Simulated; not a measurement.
# AlGaPH (triplet): one geometry, many settings

Aim: run AlGaPH (triplet) at one geometry under a spread of methods and options, and see what each costs and gives.

Computed with an electronic-structure code, Gaussian basis. Level: the settings change from run to run.

19 further runs of the same task are left out: 3 for a known fault of the program, 7 that didn't finish, 9 set aside as unsound or not needed. Runs told in other sessions of the task aren't counted.

## Step 1: The system

The geometry is a PBE0/def2-TZVP stationary point (not a proven minimum) of the parent state, kept for this charge and spin. No spin-orbit coupling is included. The filled d shell of Ga may be among the frozen orbitals whatever the setting's name suggests.

4 atoms, charge 0, spin multiplicity 3.

Atoms are counted from 1 here; the program's logs count them from 0.

Bond lengths: Al1–P3 2.352 Å, Ga2–P3 2.097 Å, Ga2–H4 1.548 Å. Angles: P3–Ga2–H4 177.0°, Al1–P3–Ga2 94.3°.

Geometry (Å):

```xyz
4
AlGaHP
Al    0.0000    0.6705   -2.1644
Ga    0.0000    0.2039    1.0670
P     0.0000   -1.0785   -0.5925
H     0.0000    1.0859    2.3386
```

## Step 2: CASCI(4,4)/STO-3G

File in.yaml:

```yaml
crystal:
  periodic: [false, false, false]
  atoms:
    - {symbol: Al, position_ang: [0.000000, 0.670524, -2.164434]}
    - {symbol: Ga, position_ang: [0.000000, 0.203913, 1.066985]}
    - {symbol: P, position_ang: [0.000000, -1.078452, -0.592463]}
    - {symbol: H, position_ang: [0.000000, 1.085912, 2.338594]}
basis:
  gaussian: {orbitals: STO-3G}
magnetization: {spin_polarized: false, initial_magnetization: 2}
correlation: {active_space: {window: {electrons: 4, orbitals: 4}, fixed_orbitals: true}}
scf: {lower_state_search: off}
output: {forces: true}
```

Command:

```bash
$ dft run in.yaml --threads 1 --pin off --events-out ev --progress --plain --max-ram 2393MiB
```

What it wrote:

```text
Functional definition: HF
  name "HF"
  cite "Fock, Z. Phys. 61, 126 (1930) doi:10.1007/BF01340294"
  parent pbe
  exchange = exact_x
  correlation = 0
these checks for a lower state are left out or cut short: starts, cluster_reference, orbital_swaps, neighbouring_geometries, increment
382 factors; integrals over basis functions are off by at most 1.1e-4 eV
mean field evaluation 1: about -67408.0207 eV, gradient 1.5e1 eV
mean field evaluation 2: about -67408.0398 eV, gradient 1.5e1 eV
mean field evaluation 4: about -67409.9715 eV, gradient 2.2e0 eV
mean field evaluation 8: about -67410.0978 eV, gradient 2.3e-1 eV
mean field evaluation 16: about -67410.6576 eV, gradient 4.4e0 eV
mean field -67413.94632840 eV, -2477.4168327546 hartree, gradient 1.6e-6 eV, S^2 2.000000; 0 other end points of the search recorded, 0 dependent functions left out
reference -67413.94632840 eV, -2477.4168327546 hartree; 31, 29 occupied and 6, 8 virtual orbitals, 382 factors
state -67413.95074079 eV, -2477.4169949072 hartree
the calculation of the forces begins
mean field evaluation 32: about -67413.9463 eV, gradient 1.6e-6 eV
Total energy: -67413.95074079 eV, -2477.4169949072 hartree
Atom 0 at     0.000000     0.670524    -2.164434 Å, force     0.000000    -0.034696     0.519911 eV/Å
Atom 1 at     0.000000     0.203913     1.066985 Å, force     0.000000     0.576040    -0.592840 eV/Å
Atom 2 at     0.000000    -1.078452    -0.592463 Å, force    -0.000000     0.397800     0.946774 eV/Å
Atom 3 at     0.000000     1.085912     2.338594 Å, force    -0.000000    -0.939144    -0.873845 eV/Å
Dipole moment:    -0.000000     0.213134    -0.898893 e Å
Checks for a lower state left out: starts, cluster_reference, orbital_swaps, neighbouring_geometries, increment
```

Run time: 1.4 s. Hardware: 1 thread of Arm Neoverse V1, shared host.

From the report: 18 determinants; active occupations 2.00, 1.00, 1.00, 0.00.

## Step 3: MP2 on UHF/6-31G*

File in.yaml:

```yaml
crystal:
  periodic: [false, false, false]
  atoms:
    - {symbol: Al, position_ang: [0.000000, 0.670524, -2.164434]}
    - {symbol: Ga, position_ang: [0.000000, 0.203913, 1.066985]}
    - {symbol: P, position_ang: [0.000000, -1.078452, -0.592463]}
    - {symbol: H, position_ang: [0.000000, 1.085912, 2.338594]}
basis:
  gaussian: {orbitals: "6-31G*"}
magnetization: {spin_polarized: true, initial_magnetization: 2}
correlation: {method: mp2, electrons: outside_noble_gas}
output: {forces: true}
```

The command is unchanged.

What it wrote:

```text
Functional definition: HF
  name "HF"
  cite "Fock, Z. Phys. 61, 126 (1930) doi:10.1007/BF01340294"
  parent pbe
  exchange = exact_x
  correlation = 0
673 factors; integrals over basis functions are off by at most 5.6e-4 eV
mean field evaluation 1: about -68193.1285 eV, gradient 1.1e1 eV
mean field evaluation 2: about -68193.1664 eV, gradient 1.1e1 eV
mean field evaluation 4: about -68194.5582 eV, gradient 2.0e0 eV
mean field evaluation 8: about -68194.7063 eV, gradient 5.7e-1 eV
mean field evaluation 16: about -68194.8051 eV, gradient 4.8e-6 eV
mean field evaluation 32: about -68194.1461 eV, gradient 1.9e-6 eV
mean field evaluation 64: about -68194.1741 eV, gradient 3.5e-1 eV
mean field evaluation 96: about -68194.8045 eV, gradient 9.1e-2 eV
mean field evaluation 128: about -68194.2579 eV, gradient 6.7e-1 eV
mean field evaluation 160: about -68194.7810 eV, gradient 4.9e-1 eV
mean field -68194.80506187 eV, -2506.1128619248 hartree, gradient 2.0e-6 eV, S^2 2.019956; 15 other end points of the search recorded, 0 dependent functions left out
24 core orbitals not correlated: weight in the atoms' cores, before any rotation towards them, 0.995 or more for the frozen orbitals, at most 0.003 for the correlated occupied ones
reference -68194.80506187 eV, -2506.1128619248 hartree; 7, 5 occupied and 44, 46 virtual orbitals, 673 factors
second order -5.15833910 eV of doubles, -0.00000000 eV of singles
the calculation of the forces begins
Total energy: -68199.96340097 eV, -2506.3024273902 hartree
Atom 0 at     0.000000     0.670524    -2.164434 Å, force    -0.000000    -0.197406     1.371367 eV/Å
Atom 1 at     0.000000     0.203913     1.066985 Å, force     0.000000     1.350040     0.076471 eV/Å
Atom 2 at     0.000000    -1.078452    -0.592463 Å, force     0.000000    -1.313856    -1.691160 eV/Å
Atom 3 at     0.000000     1.085912     2.338594 Å, force     0.000000     0.161222     0.243322 eV/Å
Dipole moment:    -0.000000     0.269059     0.211103 e Å
```

It took 17 s on 1 thread of Arm Neoverse V1, shared host.

From the report: ⟨S²⟩ of the determinant 2.020 (pure triplet: 2.00).

## Step 4: CISD/cc-pVDZ

Changes to in.yaml since step 3:

```diff
@@ -8,5 +8,4 @@
 basis:
-  gaussian: {orbitals: "6-31G*"}
-magnetization: {spin_polarized: true, initial_magnetization: 2}
-correlation: {method: mp2, electrons: outside_noble_gas}
-output: {forces: true}
+  gaussian: {orbitals: cc-pVDZ}
+magnetization: {spin_polarized: false, initial_magnetization: 2}
+correlation: {active_space: {ras: {orbitals: [10, 2, 37], electrons: 22, max_holes: 2, max_particles: 2}, fixed_orbitals: true}}
```

Same command.

What it wrote:

```text
Functional definition: HF
  name "HF"
  cite "Fock, Z. Phys. 61, 126 (1930) doi:10.1007/BF01340294"
  parent pbe
  exchange = exact_x
  correlation = 0
740 factors; integrals over basis functions are off by at most 8.4e-4 eV
mean field evaluation 1: about -68201.0191 eV, gradient 1.3e1 eV
mean field evaluation 2: about -68201.0272 eV, gradient 1.3e1 eV
mean field evaluation 4: about -68202.1245 eV, gradient 2.4e0 eV
mean field evaluation 8: about -68202.4351 eV, gradient 5.4e-1 eV
mean field evaluation 16: about -68202.4519 eV, gradient 1.6e-6 eV
mean field evaluation 32: about -68202.0084 eV, gradient 1.0e-5 eV
mean field evaluation 64: about -68201.7094 eV, gradient 3.2e-1 eV
mean field evaluation 96: about -68202.0080 eV, gradient 3.7e-1 eV
mean field evaluation 128: about -68201.7006 eV, gradient 1.3e-1 eV
mean field -68202.45194276 eV, -2506.3938796140 hartree, gradient 1.6e-6 eV, S^2 2.000000; 14 other end points of the search recorded, 0 dependent functions left out
reference -68202.45194276 eV, -2506.3938796140 hartree; 31, 29 occupied and 37, 39 virtual orbitals, 740 factors
state -68208.64727948 eV, -2506.6215540393 hartree
Total energy: -68208.64727948 eV, -2506.6215540393 hartree
```

It took 46 s on 1 thread of Arm Neoverse V1, shared host; peak memory 0.3 GiB.

From the report: 586,521 determinants.

## Step 5: BCCD on ROHF/cc-pVDZ

Changes to in.yaml since step 4:

```diff
@@ -10,2 +10,3 @@
 magnetization: {spin_polarized: false, initial_magnetization: 2}
-correlation: {active_space: {ras: {orbitals: [10, 2, 37], electrons: 22, max_holes: 2, max_particles: 2}, fixed_orbitals: true}}
+correlation: {method: bccd, electrons: outside_noble_gas}
+scf: {omitted_lower_state_checks: [cluster_reference]}
```

The command is unchanged.

What it wrote:

```text
Functional definition: HF
  name "HF"
  cite "Fock, Z. Phys. 61, 126 (1930) doi:10.1007/BF01340294"
  parent pbe
  exchange = exact_x
  correlation = 0
these checks for a lower state are left out or cut short: cluster_reference
740 factors; integrals over basis functions are off by at most 8.4e-4 eV
mean field evaluation 1: about -68201.0191 eV, gradient 1.3e1 eV
mean field evaluation 2: about -68201.0272 eV, gradient 1.3e1 eV
mean field evaluation 4: about -68202.1245 eV, gradient 2.4e0 eV
mean field evaluation 8: about -68202.4351 eV, gradient 5.4e-1 eV
mean field evaluation 16: about -68202.4519 eV, gradient 1.6e-6 eV
mean field evaluation 32: about -68202.0084 eV, gradient 1.0e-5 eV
mean field evaluation 64: about -68201.7094 eV, gradient 3.2e-1 eV
mean field evaluation 96: about -68202.0080 eV, gradient 3.7e-1 eV
mean field evaluation 128: about -68201.7006 eV, gradient 1.3e-1 eV
mean field -68202.45194276 eV, -2506.3938796140 hartree, gradient 1.6e-6 eV, S^2 2.000000; 14 other end points of the search recorded, 0 dependent functions left out
24 core orbitals not correlated: weight in the atoms' cores, before any rotation towards them, 0.995 or more for the frozen orbitals, at most 0.003 for the correlated occupied ones
reference -68202.45194276 eV, -2506.3938796140 hartree; 7, 5 occupied and 37, 39 virtual orbitals, 740 factors
second order -5.55956166 eV of doubles, -0.04041832 eV of singles
cycle   1  -6.06144738 eV  change   -4.6e-1 eV  update   1.0e-1
cycle   2  -6.31436788 eV  change   -2.5e-1 eV  update   4.8e-2
cycle   3  -6.41631742 eV  change   -1.0e-1 eV  update   3.7e-2
cycle   4  -6.42092414 eV  change   -4.6e-3 eV  update   2.4e-2
cycle   5  -6.43150479 eV  change   -1.1e-2 eV  update   1.7e-2
cycle   6  -6.42625916 eV  change    5.2e-3 eV  update   9.0e-3
cycle   7  -6.42841395 eV  change   -2.2e-3 eV  update   3.6e-3
cycle   8  -6.43008186 eV  change   -1.7e-3 eV  update   1.6e-3
cycle   9  -6.42975864 eV  change    3.2e-4 eV  update   8.0e-4
cycle  10  -6.42962212 eV  change    1.4e-4 eV  update   4.1e-4
cycle  11  -6.42960064 eV  change    2.1e-5 eV  update   2.1e-4
cycle  12  -6.42962101 eV  change   -2.0e-5 eV  update   1.1e-4
cycle  13  -6.42962573 eV  change   -4.7e-6 eV  update   4.8e-5
cycle  14  -6.42960618 eV  change    2.0e-5 eV  update   2.4e-5
cycle  15  -6.42960342 eV  change    2.8e-6 eV  update   1.2e-5
Total energy: -68208.88154618 eV, -2506.6301631817 hartree
Checks for a lower state left out: cluster_reference
```

Wall time 14 s (1 thread of Arm Neoverse V1, shared host).

From the report: correlation -6.4296 eV; largest double amplitude 0.07.

## Step 6: CASCI(4,4)/STO-3G

Changes to in.yaml since step 5:

```diff
@@ -8,5 +8,5 @@
 basis:
-  gaussian: {orbitals: cc-pVDZ}
+  gaussian: {orbitals: STO-3G}
 magnetization: {spin_polarized: false, initial_magnetization: 2}
-correlation: {method: bccd, electrons: outside_noble_gas}
-scf: {omitted_lower_state_checks: [cluster_reference]}
+hamiltonian: {pseudopotentials: {relativity: none}}
+correlation: {active_space: {window: {electrons: 4, orbitals: 4}, fixed_orbitals: true, states: [{multiplicity: 3, weights: [1, 0.5, 0.5]}], root: 2}}
```

Launched as before.

What it wrote:

```text
Functional definition: HF
  name "HF"
  cite "Fock, Z. Phys. 61, 126 (1930) doi:10.1007/BF01340294"
  parent pbe
  exchange = exact_x
  correlation = 0
563 factors; integrals over basis functions are off by at most 3.5e-8 eV
mean field evaluation 1: about -67408.0199 eV, gradient 1.5e1 eV
mean field evaluation 2: about -67408.0399 eV, gradient 1.5e1 eV
mean field evaluation 4: about -67409.9725 eV, gradient 2.2e0 eV
mean field evaluation 8: about -67410.0980 eV, gradient 2.3e-1 eV
mean field evaluation 16: about -67410.6572 eV, gradient 4.4e0 eV
mean field evaluation 32: about -67413.2094 eV, gradient 3.7e-1 eV
mean field evaluation 64: about -67413.9299 eV, gradient 1.6e-1 eV
mean field evaluation 96: about -67413.9387 eV, gradient 2.9e-1 eV
mean field evaluation 128: about -67413.9464 eV, gradient 4.2e-3 eV
mean field evaluation 160: about -67409.8238 eV, gradient 5.5e0 eV
mean field evaluation 192: about -67410.1234 eV, gradient 4.8e-1 eV
mean field evaluation 224: about -67413.8720 eV, gradient 1.6e0 eV
mean field -67413.94645611 eV, -2477.4168374478 hartree, gradient 1.7e-6 eV, S^2 2.000000; 13 other end points of the search recorded, 0 dependent functions left out
reference -67413.94645611 eV, -2477.4168374478 hartree; 31, 29 occupied and 6, 8 virtual orbitals, 563 factors
state -67413.95086862 eV, -2477.4169996046 hartree
state -67413.19749532 eV, -2477.3893136466 hartree
state -67411.07566858 eV, -2477.3113379523 hartree
Total energy: -67411.07566858 eV, -2477.3113379523 hartree
```

Wall time 8 s (1 thread of Arm Neoverse V1, shared host).

From the report: 18 determinants; active occupations (of the averaged states) 1.72, 1.00, 0.78, 0.50.

[end of part 1 of 2]
